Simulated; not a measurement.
# Ca2CuO3: magnetic states, part 4 of 4

Aim: for Ca2CuO3, compare magnetic states.

DFT PBE+U, scalar-relativistic, plane waves, PAW.

## (8) The runs side by side

This closing draws on all 4 parts.

| step | set | k mesh | volume (Å³/atom) | pressure (GPa) | energy above the lowest (meV/atom) | gap on the mesh (eV) | moment (μB/cell) | largest site moment (μB) | time |
| --- | --- | --- | --- | --- | --- | --- | --- | --- | --- |
| 2 | A | 8×4×4 | 12.55 | 3.6 | 0.0 | 1.60 | 0.00 | 0.50 | 62 s |
| 3 | A | 8×4×4 | 12.55 | 4.1 | 30.2 | 0.11 | 2.00 | 0.61 | 61 s |
| 4 | B | 12×6×6 | 12.55 | 3.6 | 0.0 | 1.59 | 0.00 | 0.50 | 83 s |
| 5 | B | 12×6×6 | 12.55 | 4.1 | 30.2 | 0.11 | 2.00 | 0.61 | 91 s |
| 6 | B | 4×2×2 | 12.55 | 3.6 | 1.5 | 1.64 | 0.00 | 0.51 | 6.8 s |
| 7 | B | 4×2×2 | 12.55 | 4.1 | 32.5 | 0.12 | 2.00 | 0.62 | 9.1 s |

Energies compare only among runs of one formula, size, charge, level and basis; each such set counts from its lowest member. The letters name the sets, whose settings differ as the inputs show.

Among the states tried with PBE+U (U: Cu 8 eV), step 4 (moments +−) is lowest, 30.2 meV/atom under the next distinct state, step 5; cells and meshes that differ add noise of their own. Other magnetic orders or occupations could lie lower; they were not searched in full.

Timing: 6 timed runs behind this (PBE+U single point; inputs of 12 atoms) needed 6.8 to 91 s of wall time each (median 61 s), on 4 threads of Intel Xeon 6975P-C (Granite Rapids). Launch command: `dft run input.yaml --threads 4 --pin off --max-ram 8192MiB --backend cpu --events-out ev --progress --plain --runs-dir out`. The hosts were shared, so the times are rough. The program was a development build.
